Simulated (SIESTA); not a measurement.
The system is CdPbS2.

```
Pb Cd S
1.0
     4.09158    0.00000    0.00000
     0.00000    4.09158    0.00000
     0.00000    0.00000    5.79443
Pb Cd S
1 1 2
Direct
  0.50000 0.50000 0.50000
  0.00000 0.00000 0.00000
  0.50000 0.50000 0.00000
  0.00000 0.00000 0.50000
```

The cell comes from a database or a generator and needn't be the stable form of this composition.

```yaml
Program: SIESTA 5.4.2
Task: single point
Functional: PBEsol
Potentials_or_basis: PseudoDojo 0.4 standard (PBEsol files)
Basis: DZP (energy shift 0.003 Ry; two zetas on semicore shells)
Grid_cutoff: 800 Ry
Energy_shift: 0.003 Ry
k_mesh: 7 × 7 × 5
Occupations: fermi-dirac, width 0.05 eV
Spin: no spin polarisation
```

On this cell: pressure -3.2 GPa; largest force under 0.003 eV/Å; band gap on the k mesh none (metal or under the smearing width).

The same run follows on a disturbed copy (atoms moved at random, drawn with an rms of 0.05 Å):

```xyz
4
Lattice="4.0916 0.0000 0.0000 0.0000 4.0916 0.0000 0.0000 0.0000 5.7944" Properties=species:S:1:pos:R:3 pbc="T T T"
Pb    2.0352    2.0314    2.9286
Cd   -0.0100    0.0105    0.0250
S     2.0221    2.0599   -0.0134
S     0.0131   -0.0303    2.8943
```

Problem. What does the disturbed cell give?

Solution. The energy (extrapolated to zero smearing) moves by +1.0 meV/atom; pressure -3.1 GPa; largest force 0.121 eV/Å; band gap on the k mesh none (metal or under the smearing width).

Forces in eV/Å, atoms in the order of the input:
```
Pb   0.048 -0.018 -0.110
Cd   0.001 -0.007  0.021
S    0.017 -0.025  0.097
S   -0.066  0.052 -0.010
```

Stress tensor (GPa, compression positive):
```
-3.04 -0.01 -0.01
-0.01 -3.05  0.01
-0.01  0.01 -3.29
```

Caveats: the basis of atomic orbitals isn't converged, which shifts pressures, moduli and gaps.

Timing: of two timed runs behind this (PBEsol single point; inputs of 4 atoms), the shorter took 2.2 min of wall time and the longer 2.9 min, on one thread of AMD EPYC 7R43 (Zen 3). Launch command of the longer: `siesta CdPbS2.fdf > CdPbS2.out 2>&1`. The hosts were shared with other jobs.
